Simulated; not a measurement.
# EuSn3 (Pm-3m): scan of the energy under strain, by script

Aim: a scan of the energy under strain, for EuSn3 (Pm-3m), run from a script.

All numbers are computed with an electronic-structure code through its Python package. Level of theory: DFT PBEsol, plane waves, PAW.

## Step 1: The structure

It takes space group Pm-3m (No. 221, cubic). The conventional cell has a = 4.764 Å, b = 4.764 Å, c = 4.764 Å, α = 90.00°, β = 90.00°, γ = 90.00°. Eu (site symmetry m-3m) is surrounded by 12 Sn at 3.37 Å. Around Sn (site symmetry 4/mmm) lie 4 Eu at 3.37 Å and 8 Sn at 3.37 Å.

The script holds or builds the structure itself.

## Step 2: The code

Input file strain_eusn3.py:

```python
"""A shear strain scan of EuSn3."""

import dft as az
import matplotlib.pyplot as plt
import numpy as np

VECTORS = np.array([
    [4.764414, 0.0, 0.0],
    [0.0, 4.764414, 0.0],
    [0.0, 0.0, 4.764414],
])
SITES = [
    ("Eu", (0.0, 0.0, 0.0), 4.9),
    ("Sn", (0.0, 0.5, 0.5), 0.0),
    ("Sn", (0.5, 0.5, 0.0), 0.0),
    ("Sn", (0.5, 0.0, 0.5), 0.0),
]


def crystal_on(cell):
    crystal = az.Crystal(lattice=az.Lattice.of(cell))
    for symbol, position, moment in SITES:
        crystal = crystal.atom(symbol, position, moment=moment or None)
    return crystal


def main() -> None:
    # clamped ions: the fractional positions stay as typed
    values = np.linspace(-0.02, 0.02, 5)
    energies = []
    for d in values:
        strain = np.array([[0, d / 2, 0], [d / 2, 0, 0], [0, 0, 0]])
        cell = VECTORS @ (np.eye(3) + strain)
        setup = crystal_on(cell).calculation()
        setup = setup.functional("pbesol").pseudopotentials("paw")
        setup = setup.occupations("fermi_dirac", width=0.15).spin("collinear")
        setup = setup.basis(520).kpoints(7, 7, 7)
        setup = setup.stress()
        summary = setup.run(threads=1).report
        energies.append(summary["free_energy_ev"] / len(SITES))
        s = summary["stress_gpa"]
        print(f"d = {d:+.4f}  stress xx yy zz xy (GPa, compression positive): {s[0][0]:8.3f} {s[1][1]:8.3f} {s[2][2]:8.3f} {s[0][1]:8.3f}")
    energies = np.array(energies)

    for value, e in zip(values, energies):
        print(f"strain {value:7.3f}   E - Emin = {1000 * (e - energies.min()):9.3f} meV/atom")
    plt.figure(figsize=(4.5, 3))
    plt.plot(values, 1000 * (energies - energies.min()), "o-")
    plt.xlabel("strain")
    plt.ylabel("meV/atom")
    plt.tight_layout()
    plt.savefig("strain.png", dpi=100)
    curvature = 2 * np.polyfit(values, energies, 3)[1]
    volume = abs(np.linalg.det(VECTORS)) / len(SITES)
    print(f"d2E/dd2 over the volume: {curvature / volume * 160.21766:.1f} GPa")


if __name__ == "__main__":
    main()
```

## Step 3: What the engine is handed

The engine receives this input (first run):

```yaml
crystal:
  lattice:
    - [4.764414, -0.04764414, 0.0]
    - [-0.04764414, 4.764414, 0.0]
    - [0.0, 0.0, 4.764414]
  atoms:
    - { symbol: Eu, position: [0.0, 0.0, 0.0], spin: 4.9 }
    - { symbol: Sn, position: [0.0, 0.5, 0.5] }
    - { symbol: Sn, position: [0.5, 0.5, 0.0] }
    - { symbol: Sn, position: [0.5, 0.0, 0.5] }
basis:
  ecutwfc: 520.0
kpoints:
  mp_grid:
    grid: [7, 7, 7]
hamiltonian:
  xc: pbesol
  pseudopotentials:
    kind: paw
magnetization:
  spin_polarized: true
scf:
  occupations:
    method: fermi_dirac
    width: 0.15
output:
  stress: true
```

## Step 4: Running it

Command:

```
> python strain_eusn3.py
```

The program printed:

```text
DeckWarning: where an SCF of this run starts from atoms to list the orders of its open shells, Eu (site 0, from 0) starts with 6.32 μB on its 4f shell, in the place of the 4.90 μB that the deck gives it: an open f shell starts with all that it can hold by [...]
d = -0.0200  stress xx yy zz xy (GPa, compression positive):   -2.398   -2.398   -2.435    0.560
d = -0.0100  stress xx yy zz xy (GPa, compression positive):   -2.427   -2.427   -2.436    0.280
d = +0.0000  stress xx yy zz xy (GPa, compression positive):   -2.436   -2.436   -2.436    0.000
d = +0.0100  stress xx yy zz xy (GPa, compression positive):   -2.427   -2.427   -2.436   -0.280
d = +0.0200  stress xx yy zz xy (GPa, compression positive):   -2.398   -2.398   -2.435   -0.560
strain  -0.020   E - Emin =     0.905 meV/atom
strain  -0.010   E - Emin =     0.226 meV/atom
strain   0.000   E - Emin =     0.000 meV/atom
strain   0.010   E - Emin =     0.226 meV/atom
strain   0.020   E - Emin =     0.905 meV/atom
d2E/dd2 over the volume: 26.8 GPa
```

(Warnings from the package without file and line, shortened.)

It took 4.3 min on 1 thread of Arm Neoverse V2, shared host; peak memory 0.88 GiB.

## Step 5: Inputs of later runs

The engine's inputs for some of the other runs:

Run 2, against run 1:

```diff
@@ -3,2 +3,2 @@
-    - [4.764414, -0.04764414, 0.0]
-    - [-0.04764414, 4.764414, 0.0]
+    - [4.764414, -0.02382207, 0.0]
+    - [-0.02382207, 4.764414, 0.0]
```

Run 3, against run 1:

```diff
@@ -3,2 +3,2 @@
-    - [4.764414, -0.04764414, 0.0]
-    - [-0.04764414, 4.764414, 0.0]
+    - [4.764414, 0.0, 0.0]
+    - [0.0, 4.764414, 0.0]
```

Run 4, against run 1:

```diff
@@ -3,2 +3,2 @@
-    - [4.764414, -0.04764414, 0.0]
-    - [-0.04764414, 4.764414, 0.0]
+    - [4.764414, 0.023822069999999997, 0.0]
+    - [0.023822069999999997, 4.764414, 0.0]
```

## Step 6: What each run gave

One row for each of the 5 runs:

| run | strain | energy from run 3 (meV/atom) | pressure (GPa) | moment (μB/cell) | SCF cycles | CPU time (s) |
| --- | --- | --- | --- | --- | --- | --- |
| 1 | -0.020 | 0.90 | -2.41 | 6.78 | 12 | 59 |
| 2 | -0.010 | 0.23 | -2.43 | 6.78 | 12 | 59 |
| 3 | 0.000 | 0.00 | -2.44 | 6.78 | 11 | 18 |
| 4 | 0.010 | 0.23 | -2.43 | 6.78 | 12 | 59 |
| 5 | 0.020 | 0.90 | -2.41 | 6.78 | 12 | 60 |

Energies are free energies F = E - TS of the smeared occupations. 

## Step 7: Summary of results

```
                  quantity          value
curvature under the strain       26.8 GPa
             runs compared              5
           range of energy  0.90 meV/atom
      lowest point, strain          0.000
```

Against the unstrained cell the energy per atom changes by +0.90 meV at one end of the scan and +0.90 meV at the other, and its second derivative over the volume is 26.8 GPa. Notes:
- Open f shells: without a Hubbard U, without spin-orbit coupling; the state reached hangs on the start and needn't be the lowest.
- The smearing is wide enough that free energy and stress hold a thermal part of the electrons.
- The curvature belongs to this strain pattern and to the cell's stress; it equals a single elastic constant only for simple patterns.
- In a metal a curvature from energy changes of a few meV or less hangs on mesh and smearing, in size and even in sign.
- This cell is a computed structure, which may not be the phase found in nature.
- The ions keep their fractional positions (clamped ions).
